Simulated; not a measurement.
# S on Pd (Palladium) (100), part 2 of 4

This session takes Pd (Palladium) and sets out to cut and relax a (100) slab, then find where and how strongly S adsorbs.

DFT PBE+D3(BJ), scalar-relativistic, plane waves, PAW. The steps go on from the part before.

## 4. S put at a top (Pd) site

File input.yaml:

```yaml
crystal:
  lattice:
    - [3.8894725153, 0.0, 0.0]
    - [0.0, 3.8894725153, 0.0]
    - [0.0, 0.0, 24.8342087729]
  atoms:
    - { symbol: Pd, position: [0.0, 0.5, 0.3422698133] }
    - { symbol: Pd, position: [0.5, 0.0, 0.3422698133] }
    - { symbol: Pd, position: [0.5, 0.5, 0.4205785799] }
    - { symbol: Pd, position: [0.0, 0.0, 0.4205785799] }
    - { symbol: Pd, position: [0.0, 0.5, 0.4988873464] }
    - { symbol: Pd, position: [0.5, 0.0, 0.4988873464] }
    - { symbol: Pd, position: [0.5, 0.5, 0.577196113] }
    - { symbol: Pd, position: [0.0, 0.0, 0.577196113] }
    - { symbol: S, position: [0.5, 0.5, 0.6754476829] }
basis:
  ecutwfc: 420
kpoints:
  mp_grid: { grid: [8, 8, 1] }
hamiltonian:
  xc: pbe
  dispersion: d3bj
scf:
  occupations: { method: gaussian, width: 0.1 }
output:
  forces: true
  eigenvalues: true
  write_density: true
  write_potential: true
  elf: true
  volumetric_format: npy
relax:
  adjacent_minimum: "off"
  f_tol: 0.03
  max_steps: 70
  constraints: [{ sites: [0, 1, 2, 3] }]
efield:
  axis: 3
  dipole_correction: true
```

Launch:

```console
dft run input.yaml --threads 2 --pin off --max-ram 5120MiB --backend cpu --events-out ev --progress --plain --runs-dir out
```

Output:

```text
Warning: RAYON_NUM_THREADS=2 ignored (pool sized by the plan → 2); use --threads N
Engine: dft, x86_64-unknown-linux-gnu
Pseudopotentials: kind: paw
Pseudopotential: Pd, paw, valence charge 18, recommended cutoff 420 eV (normal), Pd.paw
Pseudopotential: S, paw, valence charge 6, recommended cutoff 420 eV (normal), S.paw
Functional definition: PBE
  parameter kappa = 0.804
  parameter beta = 0.06672455060314922
  exchange = pbe_x(kappa = kappa, mu = beta*pi^2/3)
  correlation = pbe_c(beta = beta)
Crystal: 9 atoms, lattice volume = 375.692 Å³
Basis set: ecut = 420 eV, 7427 PW (Γ), exchange–correlation on 54×54×360 points (8 copies of the dense FFT grid, shifted against one another)
Bands: 90, of which v1, the nominal top of the filled ones, is band 75 counted from 1 (74 counted from 0)
Symmetry: 8 space group operations
Space group: P4mm (ITA 99), of the structure as read, at distance tolerance 7.2e-5 Å
k-points: 15 of 64
Non-local potential: Pd, projectors of the file, l = 0: 2, l = 1: 2, l = 2: 2, l = 3: 1
Non-local potential: S, projectors of the file, l = 0: 2, l = 1: 2, l = 2: 2
PAW form: soft (Blöchl's): semilocal exchange-correlation on the pseudo side does not see the compensation charge
PAW one-centre angular grid: Pd, 590 points (default); XC on 64 Gauss nodes
PAW one-centre angular grid: S, 110 points (default); XC on 64 Gauss nodes
Initial density: superposition of atomic densities (neutral atoms: chi_scale 0, normalization atom), corrected by the library's trained network
Initial wavefunctions: pseudopotential atomic-orbital guess
Functional: x = pbe(κ = 0.804, μ = 0.2195149727645171), c = pbe(β = 0.06672455060314922)
SCF iter   1: F=—  HF=-56685.492517 eV  |F-HF|=—  |Δ(HF+E_count)|=         —  Δρ=8.19e-3  dr2=1.66e0  ethr=1.77e-3  p=-0.122 e·Å  D=-5.88e-2 V/Å  ΔV_dip=1.46 eV  dr2_dipole=8.70e-1  V_vac-E_F(+/−)=6.32/4.86 eV  ⟨swp⟩=8.2  Hψ=6208  notcnv=0  defer=29
efield: sawtooth ramp at fractional position 0.9589 (placed from the atoms, in the widest stretch of the axis that holds none; the zero of the levels goes with the place), width 0.1000; the density the first Hamiltonian is built on has a dipole p = -0.122 e·Å; the dipole correction subtracts the counter field D = -5.88e-2 V/Å, which shifts the + side's vacuum level by +1.46 eV against the − side's; the planar-averaged density in the ramp window peaks in size at 2.8e-5 e/Å³
preconditioner: auto → LDOS  [metal: Δε(μ)=0.014 eV  Ē_g=6.722 eV  σ=0.100 eV  W_gap=0.08  n_scr=90 (ndim 8)  ℏωp=17.8 eV  f_vac=0.564  D(μ)=19.29/eV (n_scr^D=168)  β→1.0]
SCF iter   2: F=—  HF=-56685.475095 eV  |F-HF|=—  |Δ(HF+E_count)|=   1.74e-2  Δρ=5.27e-3  dr2=1.55e-1  ethr=1.10e-3  p=-0.095 e·Å  D=-4.58e-2 V/Å  ΔV_dip=1.14 eV  dr2_dipole=4.66e-3  V_vac-E_F(+/−)=6.28/5.14 eV  ⟨swp⟩=2.1  Hψ=1655  notcnv=0  defer=100
SCF iter   3: F=—  HF=-56685.462430 eV  |F-HF|=—  |Δ(HF+E_count)|=   1.27e-2  Δρ=2.56e-3  dr2=8.57e-2  ethr=1.03e-4  p=-0.102 e·Å  D=-4.89e-2 V/Å  ΔV_dip=1.21 eV  dr2_dipole=1.36e-3  V_vac-E_F(+/−)=6.28/5.07 eV  ⟨swp⟩=2.0  Hψ=1987  notcnv=0  defer=101
SCF iter   4: F=—  HF=-56685.457298 eV  |F-HF|=—  |Δ(HF+E_count)|=   5.13e-3  Δρ=2.08e-3  dr2=3.33e-2  ethr=5.71e-5  p=-0.098 e·Å  D=-4.73e-2 V/Å  ΔV_dip=1.17 eV  dr2_dipole=2.76e-6  V_vac-E_F(+/−)=6.28/5.11 eV  ⟨swp⟩=2.2  Hψ=1715  notcnv=0  defer=101
SCF iter   5: F=—  HF=-56685.457087 eV  |F-HF|=—  |Δ(HF+E_count)|=   2.11e-4  Δρ=1.02e-3  dr2=1.01e-2  ethr=2.22e-5  p=-0.097 e·Å  D=-4.65e-2 V/Å  ΔV_dip=1.16 eV  dr2_dipole=1.07e-4  V_vac-E_F(+/−)=6.29/5.13 eV  ⟨swp⟩=2.0  Hψ=1596  notcnv=0  defer=101
SCF iter   6: F=—  HF=-56685.455758 eV  |F-HF|=—  |Δ(HF+E_count)|=   1.33e-3  Δρ=3.94e-4  dr2=1.50e-3  ethr=6.75e-6  p=-0.097 e·Å  D=-4.66e-2 V/Å  ΔV_dip=1.16 eV  dr2_dipole=8.62e-6  V_vac-E_F(+/−)=6.29/5.13 eV  ⟨swp⟩=1.9  Hψ=1721  notcnv=0  defer=94
SCF iter   7: F=—  HF=-56685.455797 eV  |F-HF|=—  |Δ(HF+E_count)|=   3.82e-5  Δρ=1.53e-4  dr2=3.10e-4  ethr=1.00e-6  p=-0.096 e·Å  D=-4.64e-2 V/Å  ΔV_dip=1.15 eV  dr2_dipole=2.17e-5  V_vac-E_F(+/−)=6.29/5.14 eV  ⟨swp⟩=2.0  Hψ=1851  notcnv=0  defer=95
SCF iter   8: F=—  HF=-56685.455800 eV  |F-HF|=—  |Δ(HF+E_count)|=   3.07e-6  Δρ=7.55e-5  dr2=4.08e-5  ethr=2.06e-7  p=-0.097 e·Å  D=-4.66e-2 V/Å  ΔV_dip=1.16 eV  dr2_dipole=5.06e-8  V_vac-E_F(+/−)=6.29/5.13 eV  ⟨swp⟩=1.5  Hψ=1454  notcnv=0  defer=95
SCF iter   9: F=-56685.455799 eV  HF=-56685.455805 eV  |F-HF|=5.11e-6  |Δ(HF+E_count)|=   4.76e-6  Δρ=3.42e-5  dr2=7.62e-6  ethr=1.50e-8  p=-0.097 e·Å  D=-4.66e-2 V/Å  ΔV_dip=1.16 eV  dr2_dipole=2.22e-7  V_vac-E_F(+/−)=6.29/5.13 eV  ⟨swp⟩=23.7  Hψ=15040  notcnv=0
SCF 1 converged in 9 iterations: F = -56685.455799 eV  dr2 = 7.62e-6
relax step   1: F+E_penalty+E_count = -56685.45579942 eV  Δ(F+E_penalty+E_count) = +0.000e0 eV  max|allowed force component| = 2.634e0 eV/Å  Δτ_max = 0.0000 Å  (9 SCF iters, dr2 threshold 2.25e-5 eV, accepted)
[... from here on, the SCF cycles and remarks between the steps are left out ...]
relax step   2: F+E_penalty+E_count = -56686.00322911 eV  Δ(F+E_penalty+E_count) = -5.474e-1 eV  max|allowed force component| = 1.157e0 eV/Å  Δτ_max = 0.1948 Å  (7 SCF iters, dr2 threshold 1.00e-4 eV, accepted)
relax step   3: F+E_penalty+E_count = -56686.09653460 eV  Δ(F+E_penalty+E_count) = -9.331e-2 eV  max|allowed force component| = 1.158e0 eV/Å  Δτ_max = 0.1996 Å  (7 SCF iters, dr2 threshold 8.37e-5 eV, accepted)
relax step   4: F+E_penalty+E_count = -56686.15461566 eV  Δ(F+E_penalty+E_count) = -5.808e-2 eV  max|allowed force component| = 1.098e-1 eV/Å  Δτ_max = 0.1089 Å  (7 SCF iters, dr2 threshold 1.00e-4 eV, accepted)
relax step   5: F+E_penalty+E_count = -56686.16141328 eV  Δ(F+E_penalty+E_count) = -6.798e-3 eV  max|allowed force component| = 3.661e-2 eV/Å  Δτ_max = 0.1211 Å  (12 SCF iters, accepted)
relax step   6: F+E_penalty+E_count = -56686.16382618 eV  Δ(F+E_penalty+E_count) = -2.413e-3 eV  max|allowed force component| = 3.793e-2 eV/Å  Δτ_max = 0.0425 Å  (9 SCF iters, accepted)
relax step   7: F+E_penalty+E_count = -56686.18137708 eV  Δ(F+E_penalty+E_count) = -1.755e-2 eV  max|allowed force component| = 6.147e-1 eV/Å  Δτ_max = 0.1194 Å  (11 SCF iters, accepted)
relax step   8: F+E_penalty+E_count = -56686.21106277 eV  Δ(F+E_penalty+E_count) = -2.969e-2 eV  max|allowed force component| = 1.669e-1 eV/Å  Δτ_max = 0.1951 Å  (7 SCF iters, dr2 threshold 1.00e-4 eV, accepted)
relax step   9: F+E_penalty+E_count = -56686.22253941 eV  Δ(F+E_penalty+E_count) = -1.148e-2 eV  max|allowed force component| = 1.128e-1 eV/Å  Δτ_max = 0.0789 Å  (10 SCF iters, dr2 threshold 2.05e-6 eV, accepted)
relax step  10: F+E_penalty+E_count = -56686.22742031 eV  Δ(F+E_penalty+E_count) = -4.881e-3 eV  max|allowed force component| = 8.144e-2 eV/Å  Δτ_max = 0.0560 Å  (10 SCF iters, dr2 threshold 9.38e-7 eV, accepted)
relax step  11: F+E_penalty+E_count = -56686.23446524 eV  Δ(F+E_penalty+E_count) = -7.045e-3 eV  max|allowed force component| = 1.685e-1 eV/Å  Δτ_max = 0.1950 Å  (8 SCF iters, dr2 threshold 3.03e-6 eV, accepted)
relax step  12: F+E_penalty+E_count = -56686.23551460 eV  Δ(F+E_penalty+E_count) = -1.049e-3 eV  max|allowed force component| = 2.158e-2 eV/Å  Δτ_max = 0.0264 Å  (6 SCF iters, dr2 threshold 1.48e-5 eV, accepted)
relax step  13: F+E_penalty+E_count = -56686.23551929 eV  Δ(F+E_penalty+E_count) = -4.691e-6 eV  max|allowed force component| = 2.088e-2 eV/Å  Δτ_max = 0.0000 Å  (7 SCF iters, accepted)
SCF converged after 7 iterations
Free energy (F): -56686.235519 eV
Harris-Foulkes:  -56686.235519 eV  (|F-HF|=1.98e-9)
Internal energy: -56686.144622 eV  (E = F + TS)
E sigma→0 (E₀):  -56686.190071 eV
Entropy (-TS):   -0.090897 eV (-10.100 meV/atom)
Fermi energy:    3.223973 eV
Dipole field:    D = -0.011290 V/Å  (p = -0.023441 e·Å, saw-weighted, corrected)
Work function:   Φ+ = 5.3919 eV   Φ− = 5.1115 eV
Levels:          The Fermi level and band energies are counted from a zero that moves with the ramp; work functions are not
--- Per-component energies (eV) ---
  E_band       = -3466.969672
  E_kinetic    = 4209.012081
  E_local      = -250871.532768  (includes V_loc(G=0)·N_el)
  E_nonlocal   = 1770.577141
  E_hartree    = 122920.423482
  E_xc         = -1438.826081
  E_vxc        = -1769.730163  (∫ρ·V_xc dr)
  E_paw        = -30604.957600  (= ΣΔE_a)
  E_vpaw       = -2644.614409  (= ΣTr[D̂ρ^β])
  E_aug_tail   = 0.001788  (compensation charges beyond the density's cutoff)
  E_efield     = 0.000132  (sawtooth field / dipole correction)
  E_vefield    = -1.529994  (∫n·V_field dr)
  E_ewald      = 97333.262045
  E_disp       = -4.104842  (pairwise vdW)
  E_smearing   = -0.090897  (= −TS)
  E_closure    = -0.000000  (closes the sum)
  Σ components = -56686.235519   (vs F -56686.235519, Δ=0.00e0)
--- Forces (eV/Å), atoms counted from 1 ---
  atom   1  Pd     0.00000000     0.00000000    -0.04800868
  atom   2  Pd     0.00000000     0.00000000    -0.04800868
  atom   3  Pd    -0.00000000     0.00000000     0.10109306
  atom   4  Pd     0.00000000     0.00000000     0.02343239
  atom   5  Pd    -0.00000000     0.00000000    -0.00472291
  atom   6  Pd     0.00000000     0.00000000    -0.00472291
  atom   7  Pd    -0.00000000     0.00000000    -0.02087963
  atom   8  Pd     0.00000000     0.00000000     0.01196499
  atom   9  S     -0.00000000     0.00000000    -0.01015326
  max |Σ_I F_I| component: 5.63e-6 eV/Å
--- Band table (eV; the first three rows and the last of 15) ---
  k-point 0: bands = ["-81.3317", "-80.8445", "-80.7718", "-80.7545", "-80.7276", "-80.3664", "-80.3301", "-80.2227", "-47.5236", "-46.8654", "-46.8654", "-46.6752", "-46.6752", "-46.6417", "-46.5734", "-46.5734", "-46.5207", "-46.4437", "-46.4437", "-46.4010", "-46.3900", "-46.3575", "-46.3575", "-46.2515", "-46.2515", "-46.0583", "-46.0583", "-46.0156", "-46.0156", "-45.9562", "-45.9312", "-45.8630", "-9.7488", "-3.1725", "-2.2735", "-1.6265", "-1.5101", "-1.4978", "-1.4051", "-1.3981", "-1.3981", "-1.0475", "-0.7394", "-0.6940", "-0.6668", "-0.6668", "-0.5535", "-0.3001", "0.0829", "0.5558", "0.5558", "0.6261", "0.9212", "0.9212", "1.3955", "1.3955", "1.5400", "1.6588", "1.8123", "2.1269", "2.1269", "2.2235", "2.2590", "2.2590", "2.2729", "2.3971", "2.5063", "2.7081", "2.7966", "3.1095", "3.1610", "3.1610", "3.2131", "3.4455", "3.4455", "3.5801", "3.5859", "3.8809", "4.0282", "5.5107", "6.2709", "7.9274", "7.9274", "8.3056", "8.5237", "9.2744", "10.2957", "10.4680", "10.4680", "10.7678"]
[... 3 lines left out ...]
--- Relaxed structure (13 steps of the walk, 13 accepted, 0 SCFs on fresh bases) ---
  F+E_penalty+E_count = -56686.23551929 eV   max|allowed force component| = 2.088e-2 eV/Å
  atoms:
    - { symbol: Pd, position: [0.0, 0.49999999999999994, 0.34226981329999995] }
    - { symbol: Pd, position: [0.49999999999999994, 0.0, 0.34226981329999995] }
    - { symbol: Pd, position: [0.49999999999999994, 0.49999999999999994, 0.4205785798999999] }
    - { symbol: Pd, position: [0.0, 0.0, 0.4205785798999999] }
    - { symbol: Pd, position: [-6.909096580466623e-34, 0.49999999999999994, 0.4997384285161668] }
    - { symbol: Pd, position: [0.49999999999999994, 0.0, 0.4997384285161668] }
    - { symbol: Pd, position: [0.49999999999999994, 0.49999999999999994, 0.5726748045765733] }
    - { symbol: Pd, position: [2.3272746376308626e-33, 0.0, 0.6200605813609829] }
    - { symbol: S, position: [0.49999999999999994, 0.49999999999999994, 0.6581401439881018] }
```

Wall time 5.5 min (2 threads of Intel Xeon Platinum 8488C (Sapphire Rapids), shared host); peak memory 0.92 GiB.

The steps of the relaxation:

| step | energy from step 1 (eV/cell) | largest force component (eV/Å) |
| --- | --- | --- |
| 1 | 0.0000 | 2.6337 |
| 2 | -0.5474 | 1.1570 |
| 3 | -0.6407 | 1.1577 |
| 4 | -0.6988 | 0.1098 |
| 5 | -0.7056 | 0.0366 |
| 6 | -0.7080 | 0.0379 |
| 7 | -0.7256 | 0.6147 |
| 8 | -0.7553 | 0.1669 |
| 9 | -0.7667 | 0.1128 |
| 10 | -0.7716 | 0.0814 |
| 11 | -0.7787 | 0.1685 |
| 12 | -0.7797 | 0.0216 |
| 13 | -0.7797 | 0.0209 |

Step 1 is the start.

From the log: work function 5.39 eV (top face), 5.11 eV (bottom face); dipole along +c -0.023 e·Å per cell.

Density in a lattice plane of the grid's cell (edges 3.89 and 24.83 Å, at 0.500 of the third edge), which holds Pd and S.

Ten even steps from ' ' (0.00 e/Å³) to '@' (13.75 e/Å³):
```
            
            
            
            
            
            
            
      ::    
    ..==..  
@@--      --
      ::    
    ..++..  
@@--      --
            
            
            
            
            
            
            
```
Columns run along the first of these edges and rows up along the second, over one cell in 6 and 20 even steps from the bottom left corner. Atoms in the plane (fractional): Pd at (0.00, 0.34), Pd at (0.50, 0.42), Pd at (1.00, 0.50), Pd at (0.50, 0.57), S at (0.50, 0.66).

ELF in the same plane.

Ten even steps from '0' (0.00) to '9' (0.88):
```
000000
000000
000000
000000
000000
039993
058085
113531
224542
262226
223532
214641
352125
321112
000000
000000
000000
000000
000000
000000
```
Columns run along the first of these edges and rows up along the second, over one cell in 6 and 20 even steps from the bottom left corner. Atoms in the plane (fractional): Pd at (0.00, 0.34), Pd at (0.50, 0.42), Pd at (1.00, 0.50), Pd at (0.50, 0.57), S at (0.50, 0.66).

Both are smooth fields of the valence electrons: close to the nuclei they are not physical.

Outside the cores ELF peaks at 0.91 beside S, off the lines to its neighbours, 0.9 Å from S; 0.78 in the shell around S, 0.7 Å from S.

[end of part 2 of 4]
